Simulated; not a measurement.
# ZrSi (quintet): PBE, BLYP, r2SCAN, B97M-V, PBE0, B3LYP over vertical spin and charge gaps, def2-QZVPP

How well do these functionals follow the top wave-function level for ZrSi (quintet) over vertical spin and charge gaps?

Method: def2-QZVPP, all electrons in the functionals; program: unnamed code, Gaussian basis.

Plan: PBE, BLYP, r2SCAN, B97M-V, PBE0, B3LYP, at charge 0, quintet; charge 0, triplet; charge 0, septet; charge 1, quartet; charge 1, sextet.

**1. What is computed**

The geometry is a PBE0/def2-TZVP stationary point (not a proven minimum). No spin-orbit coupling is included. Elements past krypton take def2 core potentials.

2 atoms, charge 0, spin multiplicity 5.

Atoms are counted from 1 here; the program's logs count them from 0.

Bond lengths: Zr1–Si2 2.518 Å.

No dispersion term is added; B97M-V holds VV10 nonlocal correlation. B3LYP takes the VWN-RPA correlation.

The geometry shown and the zero of energy belong to the point charge 0, quintet. The yardstick, UCCSD(T), and other wave-function levels (R restricted, U unrestricted, valence and pair active spaces) come from earlier runs.

**2. PBE, charge 0, quintet**

in.yaml reads:

```yaml
crystal:
  periodic: [false, false, false]
  atoms:
    - {symbol: Zr, position_ang: [0.000000, 0.000000, 0.000000]}
    - {symbol: Si, position_ang: [0.000000, 0.000000, 2.518200]}
basis:
  gaussian: {orbitals: "def2-QZVPP.json"}
magnetization: {spin_polarized: true, initial_magnetization: 4}
hamiltonian: {xc: {name: PBE}}
output: {orbitals: {seedname: orbitals}}
```

Launch:

```console
$ dft run in.yaml --threads 2 --pin off --events-out ev --progress --plain --max-ram 24576MiB --backend cuda --devices 0, --max-vram 18GiB
```

The program printed, shortened:

```text
Functional definition: PBE
  name "PBE"
  cite "Perdew, Burke & Ernzerhof, Phys. Rev. Lett. 77, 3865 (1996) doi:10.1103/PhysRevLett.77.3865"
  parent pbe
[...]
723 factors; their error is unknown
[...]
mean field -9149.96104053 eV, -336.2548661732 hartree, gradient 3.8e-6 eV, S^2 6.008970; 10 other end points of the search recorded, 0 dependent functions left out
reference -9149.96107718 eV, -336.2548675200 hartree; 15, 11 occupied and 136, 140 virtual orbitals, 723 factors
Total energy: -9149.96107718 eV, -336.2548675200 hartree
```

Run time: 8.5 s. Hardware: 1 × H100 (card shared with other runs) with 2 threads of AMD EPYC 7R13, shared host; peak host memory 0.84 GiB.

From the report: ⟨S²⟩ of the determinant 6.009 (pure quintet: 6.00).

**3. PBE, charge 0, triplet**

in.yaml: that of step 2 with these lines changed.

```diff
@@ -7,3 +7,3 @@
   gaussian: {orbitals: "def2-QZVPP.json"}
-magnetization: {spin_polarized: true, initial_magnetization: 4}
+magnetization: {spin_polarized: true, initial_magnetization: 2}
 hamiltonian: {xc: {name: PBE}}
```

Launched as before.

The program printed, shortened:

```text
Functional definition: PBE
  name "PBE"
  cite "Perdew, Burke & Ernzerhof, Phys. Rev. Lett. 77, 3865 (1996) doi:10.1103/PhysRevLett.77.3865"
  parent pbe
[...]
723 factors; their error is unknown
[...]
mean field -9149.90931598 eV, -336.2529653308 hartree, gradient 9.0e-6 eV, S^2 2.255156; 15 other end points of the search recorded, 0 dependent functions left out
reference -9149.90935120 eV, -336.2529666253 hartree; 14, 12 occupied and 137, 139 virtual orbitals, 723 factors
Total energy: -9149.90935120 eV, -336.2529666253 hartree
```

Run time: 24 s. Hardware: 1 × H100 (card shared with other runs) with 2 threads of AMD EPYC 7R13, shared host; peak host memory 0.83 GiB.

From the report: ⟨S²⟩ of the determinant 2.255 (pure triplet: 2.00).

From charge 0, quintet: +0.052 eV.

**4. PBE, charge 0, septet**

in.yaml: that of step 3 with these lines changed.

```diff
@@ -7,3 +7,3 @@
   gaussian: {orbitals: "def2-QZVPP.json"}
-magnetization: {spin_polarized: true, initial_magnetization: 2}
+magnetization: {spin_polarized: true, initial_magnetization: 6}
 hamiltonian: {xc: {name: PBE}}
```

Launched as before.

The program printed, shortened:

```text
Functional definition: PBE
  name "PBE"
  cite "Perdew, Burke & Ernzerhof, Phys. Rev. Lett. 77, 3865 (1996) doi:10.1103/PhysRevLett.77.3865"
  parent pbe
[...]
723 factors; their error is unknown
[...]
mean field -9148.95130726 eV, -336.2177591599 hartree, gradient 1.4e-5 eV, S^2 12.001082; 17 other end points of the search recorded, 0 dependent functions left out
reference -9148.95134963 eV, -336.2177607169 hartree; 16, 10 occupied and 135, 141 virtual orbitals, 723 factors
Total energy: -9148.95134963 eV, -336.2177607169 hartree
```

Wall time 19 s (1 × H100 (card shared with other runs) with 2 threads of AMD EPYC 7R13, shared host); peak host memory 0.83 GiB.

From the report: ⟨S²⟩ of the determinant 12.001 (pure septet: 12.00).

From charge 0, quintet: +1.010 eV.

**5. PBE, charge 1, quartet**

in.yaml: that of step 4 with these lines changed.

```diff
@@ -7,3 +7,4 @@
   gaussian: {orbitals: "def2-QZVPP.json"}
-magnetization: {spin_polarized: true, initial_magnetization: 6}
+total_charge: 1
+magnetization: {spin_polarized: true, initial_magnetization: 3}
 hamiltonian: {xc: {name: PBE}}
```

Launched as before.

The program printed, shortened:

```text
Functional definition: PBE
  name "PBE"
  cite "Perdew, Burke & Ernzerhof, Phys. Rev. Lett. 77, 3865 (1996) doi:10.1103/PhysRevLett.77.3865"
  parent pbe
[...]
723 factors; their error is unknown
[...]
mean field -9143.30231914 eV, -336.0101626755 hartree, gradient 1.2e-6 eV, S^2 3.814292; 4 other end points of the search recorded, 0 dependent functions left out
reference -9143.30236031 eV, -336.0101641885 hartree; 14, 11 occupied and 137, 140 virtual orbitals, 723 factors
Total energy: -9143.30236031 eV, -336.0101641885 hartree
```

It took 22 s on 1 × H100 (card shared with other runs) with 2 threads of AMD EPYC 7R13, shared host; peak host memory 0.84 GiB.

From the report: ⟨S²⟩ of the determinant 3.814 (pure quartet: 3.75).

From charge 0, quintet: +6.659 eV.

**6. PBE, charge 1, sextet**

in.yaml: that of step 5 with these lines changed.

```diff
@@ -8,3 +8,3 @@
 total_charge: 1
-magnetization: {spin_polarized: true, initial_magnetization: 3}
+magnetization: {spin_polarized: true, initial_magnetization: 5}
 hamiltonian: {xc: {name: PBE}}
```

Same command.

The program printed, shortened:

```text
Functional definition: PBE
  name "PBE"
  cite "Perdew, Burke & Ernzerhof, Phys. Rev. Lett. 77, 3865 (1996) doi:10.1103/PhysRevLett.77.3865"
  parent pbe
[...]
723 factors; their error is unknown
[...]
mean field -9143.21167925 eV, -336.0068317208 hartree, gradient 2.1e-5 eV, S^2 8.751197; 8 other end points of the search recorded, 0 dependent functions left out
reference -9143.21172640 eV, -336.0068334537 hartree; 15, 10 occupied and 136, 141 virtual orbitals, 723 factors
Total energy: -9143.21172640 eV, -336.0068334537 hartree
```

Run time: 8.5 s. Hardware: 1 × H100 (card shared with other runs) with 2 threads of AMD EPYC 7R13, shared host; peak host memory 0.81 GiB.

From the report: ⟨S²⟩ of the determinant 8.751 (pure sextet: 8.75).

From charge 0, quintet: +6.749 eV.

**7. BLYP, charge 0, quintet**

in.yaml reads:

```yaml
crystal:
  periodic: [false, false, false]
  atoms:
    - {symbol: Zr, position_ang: [0.000000, 0.000000, 0.000000]}
    - {symbol: Si, position_ang: [0.000000, 0.000000, 2.518200]}
basis:
  gaussian: {orbitals: "def2-QZVPP.json"}
magnetization: {spin_polarized: true, initial_magnetization: 4}
hamiltonian: {xc: {name: BLYP}}
```

The command is unchanged.

The program printed, shortened:

```text
Functional definition: BLYP
  name "BLYP"
  cite "Becke, Phys. Rev. A 38, 3098 (1988) doi:10.1103/PhysRevA.38.3098"
  cite "Lee, Yang & Parr, Phys. Rev. B 37, 785 (1988) doi:10.1103/PhysRevB.37.785"
[...]
723 factors; their error is unknown
[...]
mean field -9152.93474001 eV, -336.3641476134 hartree, gradient 8.7e-6 eV, S^2 6.007464; 10 other end points of the search recorded, 0 dependent functions left out
reference -9152.93497858 eV, -336.3641563808 hartree; 15, 11 occupied and 136, 140 virtual orbitals, 723 factors
Total energy: -9152.93497858 eV, -336.3641563808 hartree
```

Wall time 7.5 s (1 × H100 (card shared with other runs) with 2 threads of AMD EPYC 7R13, shared host); peak host memory 0.83 GiB.

From the report: ⟨S²⟩ of the determinant 6.007 (pure quintet: 6.00).

**8. BLYP, charge 0, triplet**

in.yaml: that of step 7 with these lines changed.

```diff
@@ -7,3 +7,3 @@
   gaussian: {orbitals: "def2-QZVPP.json"}
-magnetization: {spin_polarized: true, initial_magnetization: 4}
+magnetization: {spin_polarized: true, initial_magnetization: 2}
 hamiltonian: {xc: {name: BLYP}}
```

Same command.

The program printed, shortened:

```text
Functional definition: BLYP
  name "BLYP"
  cite "Becke, Phys. Rev. A 38, 3098 (1988) doi:10.1103/PhysRevA.38.3098"
  cite "Lee, Yang & Parr, Phys. Rev. B 37, 785 (1988) doi:10.1103/PhysRevB.37.785"
[...]
723 factors; their error is unknown
[...]
mean field -9153.00006655 eV, -336.3665483193 hartree, gradient 6.8e-6 eV, S^2 2.200630; 16 other end points of the search recorded, 0 dependent functions left out
reference -9153.00030265 eV, -336.3665569961 hartree; 14, 12 occupied and 137, 139 virtual orbitals, 723 factors
Total energy: -9153.00030265 eV, -336.3665569961 hartree
```

Wall time 9.5 s (1 × H100 (card shared with other runs) with 2 threads of AMD EPYC 7R13, shared host); peak host memory 0.83 GiB.

From the report: ⟨S²⟩ of the determinant 2.201 (pure triplet: 2.00).

From charge 0, quintet: -0.065 eV.

**9. BLYP, charge 0, septet**

in.yaml: that of step 8 with these lines changed.

```diff
@@ -7,3 +7,3 @@
   gaussian: {orbitals: "def2-QZVPP.json"}
-magnetization: {spin_polarized: true, initial_magnetization: 2}
+magnetization: {spin_polarized: true, initial_magnetization: 6}
 hamiltonian: {xc: {name: BLYP}}
```

Launched as before.

The program printed, shortened:

```text
Functional definition: BLYP
  name "BLYP"
  cite "Becke, Phys. Rev. A 38, 3098 (1988) doi:10.1103/PhysRevA.38.3098"
  cite "Lee, Yang & Parr, Phys. Rev. B 37, 785 (1988) doi:10.1103/PhysRevB.37.785"
[...]
723 factors; their error is unknown
[...]
mean field -9151.64870355 eV, -336.3168866450 hartree, gradient 5.4e-6 eV, S^2 12.000816; 15 other end points of the search recorded, 0 dependent functions left out
reference -9151.64895150 eV, -336.3168957570 hartree; 16, 10 occupied and 135, 141 virtual orbitals, 723 factors
Total energy: -9151.64895150 eV, -336.3168957570 hartree
```

Wall time 22 s (1 × H100 (card shared with other runs) with 2 threads of AMD EPYC 7R13, shared host); peak host memory 0.82 GiB.

From the report: ⟨S²⟩ of the determinant 12.001 (pure septet: 12.00).

From charge 0, quintet: +1.286 eV.

**10. BLYP, charge 1, quartet**

in.yaml: that of step 9 with these lines changed.

```diff
@@ -7,3 +7,4 @@
   gaussian: {orbitals: "def2-QZVPP.json"}
-magnetization: {spin_polarized: true, initial_magnetization: 6}
+total_charge: 1
+magnetization: {spin_polarized: true, initial_magnetization: 3}
 hamiltonian: {xc: {name: BLYP}}
```

The command is unchanged.

The program printed, shortened:

```text
Functional definition: BLYP
  name "BLYP"
  cite "Becke, Phys. Rev. A 38, 3098 (1988) doi:10.1103/PhysRevA.38.3098"
  cite "Lee, Yang & Parr, Phys. Rev. B 37, 785 (1988) doi:10.1103/PhysRevB.37.785"
[...]
723 factors; their error is unknown
[...]
mean field -9146.43073640 eV, -336.1251298892 hartree, gradient 5.7e-6 eV, S^2 3.778270; 6 other end points of the search recorded, 0 dependent functions left out
reference -9146.43099557 eV, -336.1251394135 hartree; 14, 11 occupied and 137, 140 virtual orbitals, 723 factors
Total energy: -9146.43099557 eV, -336.1251394135 hartree
```

It took 15 s on 1 × H100 (card shared with other runs) with 2 threads of AMD EPYC 7R13, shared host; peak host memory 0.84 GiB.

From the report: ⟨S²⟩ of the determinant 3.778 (pure quartet: 3.75).

From charge 0, quintet: +6.504 eV.

**11. BLYP, charge 1, sextet**

in.yaml: that of step 10 with these lines changed.

```diff
@@ -8,3 +8,3 @@
 total_charge: 1
-magnetization: {spin_polarized: true, initial_magnetization: 3}
+magnetization: {spin_polarized: true, initial_magnetization: 5}
 hamiltonian: {xc: {name: BLYP}}
```

Same command.

The program printed, shortened:

```text
Functional definition: BLYP
  name "BLYP"
  cite "Becke, Phys. Rev. A 38, 3098 (1988) doi:10.1103/PhysRevA.38.3098"
  cite "Lee, Yang & Parr, Phys. Rev. B 37, 785 (1988) doi:10.1103/PhysRevB.37.785"
[...]
723 factors; their error is unknown
[...]
mean field -9146.18063200 eV, -336.1159387222 hartree, gradient 1.4e-5 eV, S^2 8.750871; 12 other end points of the search recorded, 0 dependent functions left out
reference -9146.18089657 eV, -336.1159484448 hartree; 15, 10 occupied and 136, 141 virtual orbitals, 723 factors
Total energy: -9146.18089657 eV, -336.1159484448 hartree
```

Run time: 14 s. Hardware: 1 × H100 (card shared with other runs) with 2 threads of AMD EPYC 7R13, shared host; peak host memory 0.81 GiB.

From the report: ⟨S²⟩ of the determinant 8.751 (pure sextet: 8.75).

From charge 0, quintet: +6.754 eV.

**12. r2SCAN, charge 0, quintet**

in.yaml reads:

```yaml
crystal:
  periodic: [false, false, false]
  atoms:
    - {symbol: Zr, position_ang: [0.000000, 0.000000, 0.000000]}
    - {symbol: Si, position_ang: [0.000000, 0.000000, 2.518200]}
basis:
  gaussian: {orbitals: "def2-QZVPP.json"}
magnetization: {spin_polarized: true, initial_magnetization: 4}
hamiltonian: {xc: {name: r2SCAN}}
```

Launched as before.

The program printed, shortened:

```text
Functional definition: r2SCAN
  name "r2SCAN"
  cite "Furness, Kaplan, Ning, Perdew & Sun, J. Phys. Chem. Lett. 11, 8208 (2020) doi:10.1021/acs.jpclett.0c02405"
  cite "Furness, Kaplan, Ning, Perdew & Sun, J. Phys. Chem. Lett. 11, 9248 (2020) doi:10.1021/acs.jpclett.0c03077"
  parent r2scan
[...]
723 factors; their error is unknown
[...]
mean field -9153.35332697 eV, -336.3795304005 hartree, gradient 9.3e-6 eV, S^2 6.028508; 9 other end points of the search recorded, 0 dependent functions left out
reference -9153.35335363 eV, -336.3795313800 hartree; 15, 11 occupied and 136, 140 virtual orbitals, 723 factors
Total energy: -9153.35335363 eV, -336.3795313800 hartree
```

Wall time 14 s (1 × H100 (card shared with other runs) with 2 threads of AMD EPYC 7R13, shared host); peak host memory 0.87 GiB.

From the report: ⟨S²⟩ of the determinant 6.029 (pure quintet: 6.00).

**13. r2SCAN, charge 0, triplet**

in.yaml: that of step 12 with these lines changed.

```diff
@@ -7,3 +7,3 @@
   gaussian: {orbitals: "def2-QZVPP.json"}
-magnetization: {spin_polarized: true, initial_magnetization: 4}
+magnetization: {spin_polarized: true, initial_magnetization: 2}
 hamiltonian: {xc: {name: r2SCAN}}
```

Launched as before.

The program printed, shortened:

```text
Functional definition: r2SCAN
  name "r2SCAN"
  cite "Furness, Kaplan, Ning, Perdew & Sun, J. Phys. Chem. Lett. 11, 8208 (2020) doi:10.1021/acs.jpclett.0c02405"
  cite "Furness, Kaplan, Ning, Perdew & Sun, J. Phys. Chem. Lett. 11, 9248 (2020) doi:10.1021/acs.jpclett.0c03077"
  parent r2scan
[...]
723 factors; their error is unknown
[...]
mean field -9153.14470201 eV, -336.3718635744 hartree, gradient 7.0e-6 eV, S^2 2.696202; 28 other end points of the search recorded, 0 dependent functions left out
reference -9153.14472740 eV, -336.3718645075 hartree; 14, 12 occupied and 137, 139 virtual orbitals, 723 factors
Total energy: -9153.14472740 eV, -336.3718645075 hartree
```

Run time: 37 s. Hardware: 1 × H100 (card shared with other runs) with 2 threads of AMD EPYC 7R13, shared host; peak host memory 0.86 GiB.

From the report: ⟨S²⟩ of the determinant 2.696 (pure triplet: 2.00). The determinant is far from a pure spin state, so its energy mixes those of several spin states (harmless only where they are near-degenerate, as at dissociation).

From charge 0, quintet: +0.209 eV.

**14. r2SCAN, charge 0, septet**

in.yaml: that of step 13 with these lines changed.

```diff
@@ -7,3 +7,3 @@
   gaussian: {orbitals: "def2-QZVPP.json"}
-magnetization: {spin_polarized: true, initial_magnetization: 2}
+magnetization: {spin_polarized: true, initial_magnetization: 6}
 hamiltonian: {xc: {name: r2SCAN}}
```

Same command.

The program printed, shortened:

```text
Functional definition: r2SCAN
  name "r2SCAN"
  cite "Furness, Kaplan, Ning, Perdew & Sun, J. Phys. Chem. Lett. 11, 8208 (2020) doi:10.1021/acs.jpclett.0c02405"
  cite "Furness, Kaplan, Ning, Perdew & Sun, J. Phys. Chem. Lett. 11, 9248 (2020) doi:10.1021/acs.jpclett.0c03077"
  parent r2scan
[...]
723 factors; their error is unknown
[...]
mean field -9152.61988967 eV, -336.3525770768 hartree, gradient 2.2e-5 eV, S^2 12.002368; 16 other end points of the search recorded, 0 dependent functions left out
reference -9152.61991195 eV, -336.3525778956 hartree; 16, 10 occupied and 135, 141 virtual orbitals, 723 factors
Total energy: -9152.61991195 eV, -336.3525778956 hartree
```

Wall time 11 s (1 × H100 (card shared with other runs) with 2 threads of AMD EPYC 7R13, shared host); peak host memory 0.87 GiB.

From the report: ⟨S²⟩ of the determinant 12.002 (pure septet: 12.00).

From charge 0, quintet: +0.733 eV.

**15. r2SCAN, charge 1, quartet**

in.yaml: that of step 14 with these lines changed.

```diff
@@ -7,3 +7,4 @@
   gaussian: {orbitals: "def2-QZVPP.json"}
-magnetization: {spin_polarized: true, initial_magnetization: 6}
+total_charge: 1
+magnetization: {spin_polarized: true, initial_magnetization: 3}
 hamiltonian: {xc: {name: r2SCAN}}
```

Same command.

The program printed, shortened:

```text
Functional definition: r2SCAN
  name "r2SCAN"
  cite "Furness, Kaplan, Ning, Perdew & Sun, J. Phys. Chem. Lett. 11, 8208 (2020) doi:10.1021/acs.jpclett.0c02405"
  cite "Furness, Kaplan, Ning, Perdew & Sun, J. Phys. Chem. Lett. 11, 9248 (2020) doi:10.1021/acs.jpclett.0c03077"
  parent r2scan
[...]
723 factors; their error is unknown
[...]
mean field -9146.69457764 eV, -336.1348258761 hartree, gradient 7.2e-6 eV, S^2 3.944736; 4 other end points of the search recorded, 0 dependent functions left out
reference -9146.69459844 eV, -336.1348266403 hartree; 14, 11 occupied and 137, 140 virtual orbitals, 723 factors
Total energy: -9146.69459844 eV, -336.1348266403 hartree
```

It took 30 s on 1 × H100 (card shared with other runs) with 2 threads of AMD EPYC 7R13, shared host; peak host memory 0.86 GiB.

From the report: ⟨S²⟩ of the determinant 3.945 (pure quartet: 3.75).

From charge 0, quintet: +6.659 eV.

**16. r2SCAN, charge 1, sextet**

in.yaml: that of step 15 with these lines changed.

```diff
@@ -8,3 +8,3 @@
 total_charge: 1
-magnetization: {spin_polarized: true, initial_magnetization: 3}
+magnetization: {spin_polarized: true, initial_magnetization: 5}
 hamiltonian: {xc: {name: r2SCAN}}
```

Launched as before.

The program printed, shortened:

```text
Functional definition: r2SCAN
  name "r2SCAN"
  cite "Furness, Kaplan, Ning, Perdew & Sun, J. Phys. Chem. Lett. 11, 8208 (2020) doi:10.1021/acs.jpclett.0c02405"
  cite "Furness, Kaplan, Ning, Perdew & Sun, J. Phys. Chem. Lett. 11, 9248 (2020) doi:10.1021/acs.jpclett.0c03077"
  parent r2scan
[...]
723 factors; their error is unknown
[...]
mean field -9146.83365197 eV, -336.1399367634 hartree, gradient 5.1e-6 eV, S^2 8.752957; 12 other end points of the search recorded, 0 dependent functions left out
reference -9146.83367286 eV, -336.1399375310 hartree; 15, 10 occupied and 136, 141 virtual orbitals, 723 factors
Total energy: -9146.83367286 eV, -336.1399375310 hartree
```

Run time: 30 s. Hardware: 1 × H100 (card shared with other runs) with 2 threads of AMD EPYC 7R13, shared host; peak host memory 0.86 GiB.

From the report: ⟨S²⟩ of the determinant 8.753 (pure sextet: 8.75).

From charge 0, quintet: +6.520 eV.

**17. B97M-V, charge 0, quintet**

in.yaml reads:

```yaml
crystal:
  periodic: [false, false, false]
  atoms:
    - {symbol: Zr, position_ang: [0.000000, 0.000000, 0.000000]}
    - {symbol: Si, position_ang: [0.000000, 0.000000, 2.518200]}
basis:
  gaussian: {orbitals: "def2-QZVPP.json"}
magnetization: {spin_polarized: true, initial_magnetization: 4}
hamiltonian: {xc: {name: B97M-V}}
```

The command is unchanged.

The program printed, shortened:

```text
Functional definition: B97M-V
  name "B97M-V"
  cite "Mardirossian & Head-Gordon, J. Chem. Phys. 142, 074111 (2015) doi:10.1063/1.4907719"
  cite "Becke, J. Chem. Phys. 107, 8554 (1997) doi:10.1063/1.475007"
  cite "Vydrov & Van Voorhis, J. Chem. Phys. 133, 244103 (2010) doi:10.1063/1.3521275"
  # Of w^i u^j: cxij and so on, Table III.
[...]
  gx(w, u) = cx00 + cx01*u + cx02*u^2 + (cx10 + cx11*u)*w
[...]
  gos(w, u) = cos00 + cos01*u + cos03*u^3 + cos10*w + cos32*w^3*u^2
[...]
      + integral(e_c_pw_mod_opposite_spin*gos(b97_w_opposite, b97_u_opposite)) + vv10(b, c)
723 factors; their error is unknown
[...]
mean field -9151.79643679 eV, -336.3223157414 hartree, gradient 1.5e-5 eV, S^2 6.010448; 8 other end points of the search recorded, 0 dependent functions left out
reference -9151.79649106 eV, -336.3223177358 hartree; 15, 11 occupied and 136, 140 virtual orbitals, 723 factors
Total energy: -9151.79649106 eV, -336.3223177358 hartree
```

It took 18 s on 1 × H100 (card shared with other runs) with 2 threads of AMD EPYC 7R13, shared host; peak host memory 0.96 GiB.

From the report: ⟨S²⟩ of the determinant 6.010 (pure quintet: 6.00).

**18. B97M-V, charge 0, triplet**

in.yaml: that of step 17 with these lines changed.

```diff
@@ -7,3 +7,3 @@
   gaussian: {orbitals: "def2-QZVPP.json"}
-magnetization: {spin_polarized: true, initial_magnetization: 4}
+magnetization: {spin_polarized: true, initial_magnetization: 2}
 hamiltonian: {xc: {name: B97M-V}}
```

Same command.

The program printed, shortened:

```text
Functional definition: B97M-V
  name "B97M-V"
  cite "Mardirossian & Head-Gordon, J. Chem. Phys. 142, 074111 (2015) doi:10.1063/1.4907719"
  cite "Becke, J. Chem. Phys. 107, 8554 (1997) doi:10.1063/1.475007"
  cite "Vydrov & Van Voorhis, J. Chem. Phys. 133, 244103 (2010) doi:10.1063/1.3521275"
  # Of w^i u^j: cxij and so on, Table III.
[...]
  gx(w, u) = cx00 + cx01*u + cx02*u^2 + (cx10 + cx11*u)*w
[...]
  gos(w, u) = cos00 + cos01*u + cos03*u^3 + cos10*w + cos32*w^3*u^2
[...]
      + integral(e_c_pw_mod_opposite_spin*gos(b97_w_opposite, b97_u_opposite)) + vv10(b, c)
723 factors; their error is unknown
[...]
mean field -9151.46049173 eV, -336.3099699884 hartree, gradient 9.0e-6 eV, S^2 2.222100; 14 other end points of the search recorded, 0 dependent functions left out
reference -9151.46054467 eV, -336.3099719339 hartree; 14, 12 occupied and 137, 139 virtual orbitals, 723 factors
Total energy: -9151.46054467 eV, -336.3099719339 hartree
```

Run time: 42 s. Hardware: 1 × H100 (card shared with other runs) with 2 threads of AMD EPYC 7R13, shared host; peak host memory 0.96 GiB.

From the report: ⟨S²⟩ of the determinant 2.222 (pure triplet: 2.00).

From charge 0, quintet: +0.336 eV.

(Part 1 of 2 ends here.)
